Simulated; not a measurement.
# BeMg− (doublet): correlated methods under varied settings at distance Be1–Mg2 = 4.443 Å

Aim: run BeMg− (doublet) at one geometry under a spread of methods and options, and see what each costs and gives.

Method: the settings change from run to run; program: unnamed code, Gaussian basis.

22 further runs of the same task are left out: 2 for a known fault of the program, 19 that didn't finish, 1 set aside as unsound or not needed.

## (1) What is computed

The geometry derives from a PBE0/def2-TZVPD stationary point (not a proven minimum). One bond is set to the value named and the two fragments are kept rigid.

2 atoms, charge -1, spin multiplicity 2.

Atoms are counted from 1 here; the program's logs count them from 0.

No contacts short enough for the rule that draws bonds.

## (2) BCCD on ROHF/6-31G

Contents of in.yaml:

```yaml
crystal:
  periodic: [false, false, false]
  atoms:
    - {symbol: Be, position_ang: [0.000000, 0.000000, 0.000000]}
    - {symbol: Mg, position_ang: [0.000000, 0.000000, 4.443000]}
basis:
  gaussian: {orbitals: 6-31G}
total_charge: -1
magnetization: {spin_polarized: false, initial_magnetization: 1}
correlation: {method: bccd, electrons: all}
accuracy: high
```

Run with:

```sh
$ dft run in.yaml --threads 1 --pin off --events-out ev --progress --plain --max-ram 2393MiB
```

Output:

```text
Functional definition: HF
  name "HF"
  cite "Fock, Z. Phys. 61, 126 (1930) doi:10.1007/BF01340294"
  parent pbe
  exchange = exact_x
  correlation = 0
463 factors; integrals over basis functions are off by at most 2.9e-9 eV
mean field evaluation 1: about -5826.3025 eV, gradient 3.0e0 eV
mean field evaluation 2: about -5826.4539 eV, gradient 3.0e0 eV
mean field evaluation 4: about -5826.6248 eV, gradient 8.7e-1 eV
mean field evaluation 8: about -5826.6486 eV, gradient 9.5e-2 eV
mean field evaluation 16: about -5826.6492 eV, gradient 1.7e-7 eV
mean field evaluation 32: about -5826.6492 eV, gradient 7.9e-8 eV
mean field evaluation 64: about -5826.6491 eV, gradient 3.5e-2 eV
mean field evaluation 96: about -5826.7585 eV, gradient 4.8e-1 eV
mean field evaluation 128: about -5826.0672 eV, gradient 2.7e0 eV
mean field evaluation 160: about -5826.1075 eV, gradient 4.0e0 eV
mean field evaluation 192: about -5825.6127 eV, gradient 1.8e0 eV
mean field evaluation 224: about -5823.3269 eV, gradient 5.3e-3 eV
mean field evaluation 256: about -5826.4365 eV, gradient 3.0e0 eV
mean field evaluation 288: about -5826.7802 eV, gradient 1.6e-4 eV
mean field evaluation 320: about -5824.8631 eV, gradient 4.6e-1 eV
mean field evaluation 352: about -5823.7354 eV, gradient 1.5e-4 eV
mean field evaluation 384: about -5826.6492 eV, gradient 7.9e-8 eV
mean field evaluation 416: about -5814.8415 eV, gradient 1.3e1 eV
mean field evaluation 448: about -5814.1938 eV, gradient 1.5e1 eV
mean field evaluation 480: about -5823.7353 eV, gradient 6.5e-2 eV
mean field evaluation 512: about -5823.6678 eV, gradient 2.1e-2 eV
mean field evaluation 544: about -5823.3269 eV, gradient 6.5e-4 eV
mean field -5826.78022460 eV, -214.1302237205 hartree, gradient 1.5e-8 eV, S^2 0.750000; 17 other end points of the search recorded, 0 dependent functions left out
mean field evaluation 576: about -5826.7296 eV, gradient 3.5e-1 eV
mean field evaluation 608: about -5826.6764 eV, gradient 4.6e-2 eV
mean field evaluation 640: about -5826.2892 eV, gradient 2.6e0 eV
mean field evaluation 672: about -5826.6867 eV, gradient 1.4e-1 eV
mean field evaluation 704: about -5826.8753 eV, gradient 2.3e-4 eV
determinant -5826.78022460 eV, -214.1302237205 hartree, with singles and doubles -5828.84701503 eV, -214.2061768679 hartree
determinant -5826.64915142 eV, -214.1254068699 hartree, with singles and doubles -5828.74625080 eV, -214.2024738509 hartree
determinant -5825.63522133 eV, -214.0881456264 hartree, with singles and doubles -5827.70788179 eV, -214.1643144934 hartree
determinant -5824.85590276 eV, -214.0595061971 hartree, with singles and doubles -5827.11205014 eV, -214.1424180844 hartree
determinant -5823.73535397 eV, -214.0183267887 hartree, with singles and doubles -5825.64979562 eV, -214.0886812218 hartree
determinant -5823.66785880 eV, -214.0158463871 hartree, with singles and doubles -5825.56801003 eV, -214.0856756568 hartree
determinant -5823.32688300 eV, -214.0033157576 hartree, with singles and doubles -5825.63663992 eV, -214.0881977586 hartree
determinant -5826.78022460 eV, -214.1302237205 hartree, with singles and doubles -5828.84551432 eV, -214.2061217180 hartree
determinant -5826.64915142 eV, -214.1254068699 hartree, with singles and doubles -5828.74172565 eV, -214.2023075545 hartree
reference -5826.78022460 eV, -214.1302237205 hartree; 9, 8 occupied and 13, 14 virtual orbitals, 463 factors
second order -1.19028107 eV of doubles, -0.02162731 eV of singles
cycle   1  -2.06925259 eV  change   -4.0e-3 eV  update   5.6e-3
cycle   2  -2.06707673 eV  change    2.2e-3 eV  update   2.1e-3
cycle   3  -2.06522842 eV  change    1.8e-3 eV  update   1.1e-3
cycle   4  -2.06505081 eV  change    1.8e-4 eV  update   4.1e-4
cycle   5  -2.06515284 eV  change   -1.0e-4 eV  update   1.6e-4
cycle   6  -2.06520492 eV  change   -5.2e-5 eV  update   6.6e-5
cycle   7  -2.06521912 eV  change   -1.4e-5 eV  update   3.4e-5
cycle   8  -2.06521161 eV  change    7.5e-6 eV  update   1.8e-5
cycle   9  -2.06520099 eV  change    1.1e-5 eV  update   9.1e-6
cycle  10  -2.06519917 eV  change    1.8e-6 eV  update   3.7e-6
cycle  11  -2.06519964 eV  change   -4.7e-7 eV  update   1.6e-6
cycle  12  -2.06520036 eV  change   -7.2e-7 eV  update   6.9e-7
cycle  13  -2.06520040 eV  change   -4.1e-8 eV  update   2.8e-7
cycle  14  -2.06520041 eV  change   -6.3e-9 eV  update   1.6e-7
cycle  15  -2.06520037 eV  change    3.9e-8 eV  update   9.0e-8
cycle  16  -2.06520044 eV  change   -6.9e-8 eV  update   6.0e-8
cycle  17  -2.06520044 eV  change   4.5e-10 eV  update   4.6e-8
cycle  18  -2.06520045 eV  change   -1.7e-8 eV  update   3.6e-8
cycle  19  -2.06520009 eV  change    3.6e-7 eV  update   1.3e-7
cycle  20  -2.06519987 eV  change    2.3e-7 eV  update   6.2e-8
cycle  21  -2.06519982 eV  change    4.1e-8 eV  update   1.9e-8
cycle  22  -2.06519981 eV  change    1.3e-8 eV  update   8.2e-9
cycle  23  -2.06519981 eV  change    1.0e-9 eV  update   3.5e-9
cycle  24  -2.06519981 eV  change  -5.0e-10 eV  update   1.5e-9
Total energy: -5828.84542441 eV, -214.2061184137 hartree
```

Wall time 2.4 s (1 thread of Arm Neoverse V1, shared host).

From the report: correlation -2.0652 eV; largest double amplitude 0.15.

## (3) CISDT/def2-SVP

Contents of in.yaml:

```yaml
crystal:
  periodic: [false, false, false]
  atoms:
    - {symbol: Be, position_ang: [0.000000, 0.000000, 0.000000]}
    - {symbol: Mg, position_ang: [0.000000, 0.000000, 4.443000]}
basis:
  gaussian: {orbitals: def2-SVP, point_charges: [{charge: -0.50, position_ang: [4.667, -0.194, 0.589]}]}
total_charge: -1
magnetization: {spin_polarized: false, initial_magnetization: 1}
hamiltonian: {pseudopotentials: {relativity: scalar}}
correlation: {active_space: {ras: {orbitals: [2, 1, 18], electrons: 5, max_holes: 3, max_particles: 3}, fixed_orbitals: true}}
output: {forces: true}
```

Launched as before.

Output:

```text
Functional definition: HF
  name "HF"
  cite "Fock, Z. Phys. 61, 126 (1930) doi:10.1007/BF01340294"
  parent pbe
  exchange = exact_x
  correlation = 0
272 factors; integrals over basis functions are off by at most 2.8e-4 eV
mean field evaluation 1: about -5830.7600 eV, gradient 3.5e0 eV
mean field evaluation 2: about -5830.9201 eV, gradient 3.4e0 eV
mean field evaluation 4: about -5831.1273 eV, gradient 1.1e0 eV
mean field evaluation 8: about -5831.1631 eV, gradient 1.8e-1 eV
mean field evaluation 16: about -5831.1665 eV, gradient 1.6e-2 eV
mean field evaluation 32: about -5831.2200 eV, gradient 5.9e-1 eV
mean field evaluation 64: about -5831.4319 eV, gradient 7.8e-1 eV
mean field evaluation 96: about -5831.1586 eV, gradient 4.1e-1 eV
mean field evaluation 128: about -5830.7644 eV, gradient 3.6e0 eV
mean field evaluation 160: about -5830.0152 eV, gradient 4.2e0 eV
mean field evaluation 192: about -5831.1666 eV, gradient 4.2e-3 eV
mean field -5831.47003404 eV, -214.3025710384 hartree, gradient 3.2e-6 eV, S^2 0.750000; 14 other end points of the search recorded, 0 dependent functions left out
reference -5831.47003404 eV, -214.3025710384 hartree; 9, 8 occupied and 18, 19 virtual orbitals, 272 factors
state -5833.58308500 eV, -214.3802242292 hartree
the calculation of the forces begins
Total energy: -5833.58308500 eV, -214.3802242292 hartree
Relativity: scalar
Atom 0 at     0.000000     0.000000     0.000000 Å, force    -0.086959     0.003615     0.149908 eV/Å
Atom 1 at     0.000000     0.000000     4.443000 Å, force    -0.073768     0.003066    -0.099965 eV/Å
Dipole moment:     0.229938    -0.009558     0.159580 e Å
```

Run time: 1.7 s. Hardware: 1 thread of Arm Neoverse V1, shared host.

From the report: 37,407 determinants.

## (4) CCSDT on UHF/STO-3G

Contents of in.yaml:

```yaml
crystal:
  periodic: [false, false, false]
  atoms:
    - {symbol: Be, position_ang: [0.000000, 0.000000, 0.000000]}
    - {symbol: Mg, position_ang: [0.000000, 0.000000, 4.443000]}
basis:
  gaussian: {orbitals: STO-3G}
total_charge: -1
magnetization: {spin_polarized: true, initial_magnetization: 1}
correlation: {method: ccsdt, electrons: valence}
accuracy: high
scf: {omitted_lower_state_checks: [cluster_reference]}
```

The command is unchanged.

Output:

```text
Functional definition: HF
  name "HF"
  cite "Fock, Z. Phys. 61, 126 (1930) doi:10.1007/BF01340294"
  parent pbe
  exchange = exact_x
  correlation = 0
these checks for a lower state are left out or cut short: cluster_reference
207 factors; integrals over basis functions are off by at most 4.4e-9 eV
mean field evaluation 1: about -5745.3434 eV, gradient 3.3e0 eV
mean field evaluation 2: about -5745.3453 eV, gradient 3.3e0 eV
mean field evaluation 4: about -5745.4048 eV, gradient 1.1e-1 eV
mean field evaluation 8: about -5745.4051 eV, gradient 8.2e-3 eV
mean field evaluation 16: about -5745.4058 eV, gradient 7.5e-3 eV
mean field evaluation 32: about -5745.4066 eV, gradient 9.5e-2 eV
mean field evaluation 64: about -5745.4167 eV, gradient 4.0e-7 eV
mean field evaluation 96: about -5745.4162 eV, gradient 4.1e-1 eV
mean field evaluation 128: about -5745.4167 eV, gradient 2.9e-3 eV
mean field evaluation 160: about -5745.3979 eV, gradient 2.6e-1 eV
mean field evaluation 192: about -5745.4043 eV, gradient 5.2e-2 eV
mean field evaluation 224: about -5745.4059 eV, gradient 6.8e-5 eV
mean field -5745.41674593 eV, -211.1401710295 hartree, gradient 3.6e-8 eV, S^2 0.759464; 14 other end points of the search recorded, 0 dependent functions left out
1 core orbitals not correlated: weight in the atoms' cores, before any rotation towards them, 1.000 or more for the frozen orbitals, at most 0.000 for the correlated occupied ones
reference -5745.41674593 eV, -211.1401710295 hartree; 8, 7 occupied and 5, 6 virtual orbitals, 207 factors
second order -1.44000352 eV of doubles, -0.00000000 eV of singles
cycle   1  -1.90115516 eV  change   -4.6e-1 eV  update   9.1e-2
cycle   2  -2.38181104 eV  change   -4.8e-1 eV  update   4.6e-2
cycle   3  -2.37529785 eV  change    6.5e-3 eV  update   1.0e-2
cycle   4  -2.37517606 eV  change    1.2e-4 eV  update   6.0e-3
cycle   5  -2.38547109 eV  change   -1.0e-2 eV  update   3.2e-3
cycle   6  -2.37760758 eV  change    7.9e-3 eV  update   1.8e-3
cycle   7  -2.38040867 eV  change   -2.8e-3 eV  update   1.2e-3
cycle   8  -2.38589339 eV  change   -5.5e-3 eV  update   7.4e-4
cycle   9  -2.38206436 eV  change    3.8e-3 eV  update   4.3e-4
cycle  10  -2.38180559 eV  change    2.6e-4 eV  update   6.6e-5
cycle  11  -2.38181265 eV  change   -7.1e-6 eV  update   4.4e-5
cycle  12  -2.38181981 eV  change   -7.2e-6 eV  update   3.0e-5
cycle  13  -2.38182361 eV  change   -3.8e-6 eV  update   2.5e-5
cycle  14  -2.38182034 eV  change    3.3e-6 eV  update   2.2e-5
cycle  15  -2.38181930 eV  change    1.0e-6 eV  update   1.4e-5
cycle  16  -2.38181979 eV  change   -4.9e-7 eV  update   1.2e-5
cycle  17  -2.38181965 eV  change    1.4e-7 eV  update   1.1e-5
cycle  18  -2.38181886 eV  change    7.9e-7 eV  update   1.1e-5
cycle  19  -2.38181875 eV  change    1.1e-7 eV  update   1.1e-5
cycle  20  -2.38181897 eV  change   -2.2e-7 eV  update   1.1e-5
cycle  21  -2.38181944 eV  change   -4.7e-7 eV  update   1.1e-5
cycle  22  -2.38182310 eV  change   -3.7e-6 eV  update   1.1e-5
cycle  23  -2.38182151 eV  change    1.6e-6 eV  update   1.0e-5
cycle  24  -2.38181248 eV  change    9.0e-6 eV  update   1.1e-5
cycle  25  -2.38181367 eV  change   -1.2e-6 eV  update   2.6e-5
cycle  26  -2.38181971 eV  change   -6.0e-6 eV  update   3.2e-5
cycle  27  -2.38182140 eV  change   -1.7e-6 eV  update   3.3e-5
cycle  28  -2.38182202 eV  change   -6.1e-7 eV  update   3.0e-5
cycle  29  -2.38182141 eV  change    6.0e-7 eV  update   4.3e-5
cycle  30  -2.38182119 eV  change    2.2e-7 eV  update   5.1e-5
cycle  31  -2.38182105 eV  change    1.4e-7 eV  update   2.1e-5
cycle  32  -2.38182110 eV  change   -5.0e-8 eV  update   9.4e-6
cycle  33  -2.38182117 eV  change   -6.9e-8 eV  update   1.6e-6
cycle  34  -2.38182124 eV  change   -7.3e-8 eV  update   2.1e-6
cycle  35  -2.38182125 eV  change   -1.2e-9 eV  update   2.2e-6
cycle  36  -2.38182122 eV  change    2.3e-8 eV  update   1.5e-7
cycle  37  -2.38182121 eV  change    9.4e-9 eV  update   2.2e-7
cycle  38  -2.38182121 eV  change    1.0e-9 eV  update   6.3e-7
cycle  39  -2.38182121 eV  change   -1.8e-9 eV  update   5.1e-7
cycle  40  -2.38182122 eV  change   -3.2e-9 eV  update   1.2e-6
cycle  41  -2.38182122 eV  change   -3.3e-9 eV  update   8.2e-7
cycle  42  -2.38182122 eV  change    4.8e-9 eV  update   7.3e-7
cycle  43  -2.38182121 eV  change    3.2e-9 eV  update   1.2e-6
cycle  44  -2.38182122 eV  change   -2.4e-9 eV  update   1.3e-6
cycle  45  -2.38182122 eV  change   -2.8e-9 eV  update   8.2e-7
cycle  46  -2.38182122 eV  change  -9.6e-10 eV  update   1.0e-6
cycle  47  -2.38182122 eV  change  -9.4e-10 eV  update   1.2e-7
cycle  48  -2.38182122 eV  change   2.0e-10 eV  update   2.1e-7
cycle  49  -2.38182122 eV  change   5.9e-10 eV  update   3.0e-7
cycle  50  -2.38182122 eV  change   1.8e-10 eV  update   1.4e-7
cycle  51  -2.38182122 eV  change   2.2e-11 eV  update   2.0e-8
cycle  52  -2.38182122 eV  change  -2.5e-11 eV  update   1.9e-8
cycle  53  -2.38182122 eV  change  -2.8e-11 eV  update   5.8e-9
cycle  54  -2.38182122 eV  change   8.8e-12 eV  update   6.3e-9
cycle  55  -2.38182122 eV  change  -5.2e-13 eV  update   1.1e-9
Total energy: -5747.79856715 eV, -211.2277013448 hartree
Checks for a lower state left out: cluster_reference
```

Run time: 3 s. Hardware: 1 thread of Arm Neoverse V1, shared host.

From the report: ⟨S²⟩ of the determinant 0.759 (pure doublet: 0.75); correlation -2.3818 eV; T1 0.011; largest double amplitude 0.18.

## (5) NEVPT4(SD)(5,7)/STO-3G

Contents of in.yaml:

```yaml
crystal:
  periodic: [false, false, false]
  atoms:
    - {symbol: Be, position_ang: [0.000000, 0.000000, 0.000000]}
    - {symbol: Mg, position_ang: [0.000000, 0.000000, 4.443000]}
basis:
  gaussian: {orbitals: STO-3G}
total_charge: -1
magnetization: {spin_polarized: false, initial_magnetization: 1}
correlation: {method: fic_nevpt4_sd, electrons: outside_noble_gas, active_space: {window: {electrons: 5, orbitals: 7}}}
```

Launched as before.

Output:

```text
Functional definition: HF
  name "HF"
  cite "Fock, Z. Phys. 61, 126 (1930) doi:10.1007/BF01340294"
  parent pbe
  exchange = exact_x
  correlation = 0
141 factors; integrals over basis functions are off by at most 6.3e-5 eV
mean field evaluation 1: about -5745.0719 eV, gradient 4.6e0 eV
mean field evaluation 2: about -5745.3497 eV, gradient 4.6e0 eV
mean field evaluation 4: about -5745.4040 eV, gradient 1.3e-1 eV
mean field evaluation 8: about -5745.4049 eV, gradient 9.5e-7 eV
mean field evaluation 16: about -5745.4058 eV, gradient 2.7e-2 eV
mean field evaluation 32: about -5745.4048 eV, gradient 5.9e-3 eV
mean field evaluation 64: about -5745.4048 eV, gradient 5.9e-3 eV
mean field -5745.41656956 eV, -211.1401645481 hartree, gradient 1.2e-6 eV, S^2 0.750000; 7 other end points of the search recorded, 0 dependent functions left out
reference -5745.41656956 eV, -211.1401645481 hartree; 9, 8 occupied and 5, 6 virtual orbitals, 141 factors
state -5747.03504940 eV, -211.1996425850 hartree
state -5747.03504940 eV, -211.1996425850 hartree; corrected -5747.25700320 eV, -211.2077992370 hartree
Total energy: -5747.25700320 eV, -211.2077992370 hartree
```

Run time: 0.9 s. Hardware: 1 thread of Arm Neoverse V1, shared host.

From the report: 179 determinants; active occupations 1.93, 1.86, 1.00, 0.07, 0.07, 0.04, 0.04.

## (6) BCCD(T) on ROHF/cc-pVDZ

Contents of in.yaml:

```yaml
crystal:
  periodic: [false, false, false]
  atoms:
    - {symbol: Be, position_ang: [0.000000, 0.000000, 0.000000]}
    - {symbol: Mg, position_ang: [0.000000, 0.000000, 4.443000]}
basis:
  gaussian: {orbitals: cc-pVDZ, fitting: {mean_field: def2-universal-jkfit}}
total_charge: -1
magnetization: {spin_polarized: false, initial_magnetization: 1}
hamiltonian: {pseudopotentials: {relativity: scalar}}
correlation: {method: bccd_t, electrons: outside_noble_gas}
accuracy: high
scf: {lower_state_search: off}
output: {forces: true}
```

Same command.

Output:

```text
Functional definition: HF
  name "HF"
  cite "Fock, Z. Phys. 61, 126 (1930) doi:10.1007/BF01340294"
  parent pbe
  exchange = exact_x
  correlation = 0
these checks for a lower state are left out or cut short: starts, cluster_reference, orbital_swaps, neighbouring_geometries, increment
163 factors; integrals over basis functions are off by at most 3.2e-1 eV
mean field evaluation 1: about -5834.7056 eV, gradient 3.0e0 eV
mean field evaluation 2: about -5834.9039 eV, gradient 8.1e-1 eV
mean field evaluation 4: about -5834.9188 eV, gradient 1.3e-2 eV
mean field evaluation 8: about -5834.9357 eV, gradient 1.9e-1 eV
mean field evaluation 16: about -5835.1449 eV, gradient 1.0e-8 eV
mean field -5835.14491209 eV, -214.4376203159 hartree, gradient 1.0e-8 eV, S^2 0.750000; 1 other end points of the search recorded, 0 dependent functions left out
6 core orbitals not correlated: weight in the atoms' cores, before any rotation towards them, 1.000 or more for the frozen orbitals, at most 0.000 for the correlated occupied ones
reference -5835.14491209 eV, -214.4376203159 hartree; 3, 2 occupied and 23, 24 virtual orbitals, 163 factors
second order -1.45829676 eV of doubles, -0.03343320 eV of singles
cycle   1  -1.96674750 eV  change   -4.7e-1 eV  update   9.9e-2
cycle   2  -2.26424415 eV  change   -3.0e-1 eV  update   4.8e-2
cycle   3  -2.28609619 eV  change   -2.2e-2 eV  update   1.2e-2
cycle   4  -2.29338933 eV  change   -7.3e-3 eV  update   4.5e-3
cycle   5  -2.29503772 eV  change   -1.6e-3 eV  update   2.6e-3
cycle   6  -2.29275625 eV  change    2.3e-3 eV  update   1.5e-3
cycle   7  -2.29337120 eV  change   -6.1e-4 eV  update   8.2e-4
cycle   8  -2.29426582 eV  change   -8.9e-4 eV  update   4.3e-4
cycle   9  -2.29383097 eV  change    4.3e-4 eV  update   2.0e-4
cycle  10  -2.29391692 eV  change   -8.6e-5 eV  update   1.0e-4
cycle  11  -2.29391561 eV  change    1.3e-6 eV  update   4.5e-5
cycle  12  -2.29394840 eV  change   -3.3e-5 eV  update   1.9e-5
cycle  13  -2.29394867 eV  change   -2.7e-7 eV  update   7.5e-6
cycle  14  -2.29394545 eV  change    3.2e-6 eV  update   3.1e-6
cycle  15  -2.29394541 eV  change    4.2e-8 eV  update   1.5e-6
cycle  16  -2.29394621 eV  change   -8.0e-7 eV  update   6.8e-7
cycle  17  -2.29394622 eV  change   -6.2e-9 eV  update   2.9e-7
cycle  18  -2.29394626 eV  change   -4.5e-8 eV  update   1.4e-7
cycle  19  -2.29394625 eV  change    1.2e-8 eV  update   7.8e-8
cycle  20  -2.29394619 eV  change    5.8e-8 eV  update   4.8e-8
cycle  21  -2.29394618 eV  change    1.0e-8 eV  update   3.1e-8
cycle  22  -2.29394619 eV  change   -3.7e-9 eV  update   5.0e-8
cycle  23  -2.29394618 eV  change    5.7e-9 eV  update   2.4e-8
cycle  24  -2.29394618 eV  change   -2.1e-9 eV  update   1.0e-8
cycle  25  -2.29394619 eV  change   -4.2e-9 eV  update   5.2e-9
cycle  26  -2.29394619 eV  change   -1.5e-9 eV  update   2.2e-9
cycle  27  -2.29394619 eV  change   4.8e-10 eV  update   1.0e-9
cycle  28  -2.29394619 eV  change   4.6e-10 eV  update  5.0e-10
cycle  29  -2.29394619 eV  change   2.6e-10 eV  update  3.0e-10
perturbative correction -0.04602981 eV, -0.0016915643 hartree
the calculation of the forces begins
Total energy: -5837.48488808 eV, -214.5236128477 hartree
Relativity: scalar
Atom 0 at     0.000000     0.000000     0.000000 Å, force     0.000000     0.000000     0.175813 eV/Å
Atom 1 at     0.000000     0.000000     4.443000 Å, force    -0.000000    -0.000000    -0.175813 eV/Å
Dipole moment:    -0.000000    -0.000000     0.808033 e Å
Checks for a lower state left out: starts, cluster_reference, orbital_swaps, neighbouring_geometries, increment
```

Run time: 0.93 s. Hardware: 1 thread of Arm Neoverse V1, shared host.

From the report: correlation -2.3400 eV; largest double amplitude 0.12.

(Part 1 of 2 ends here.)
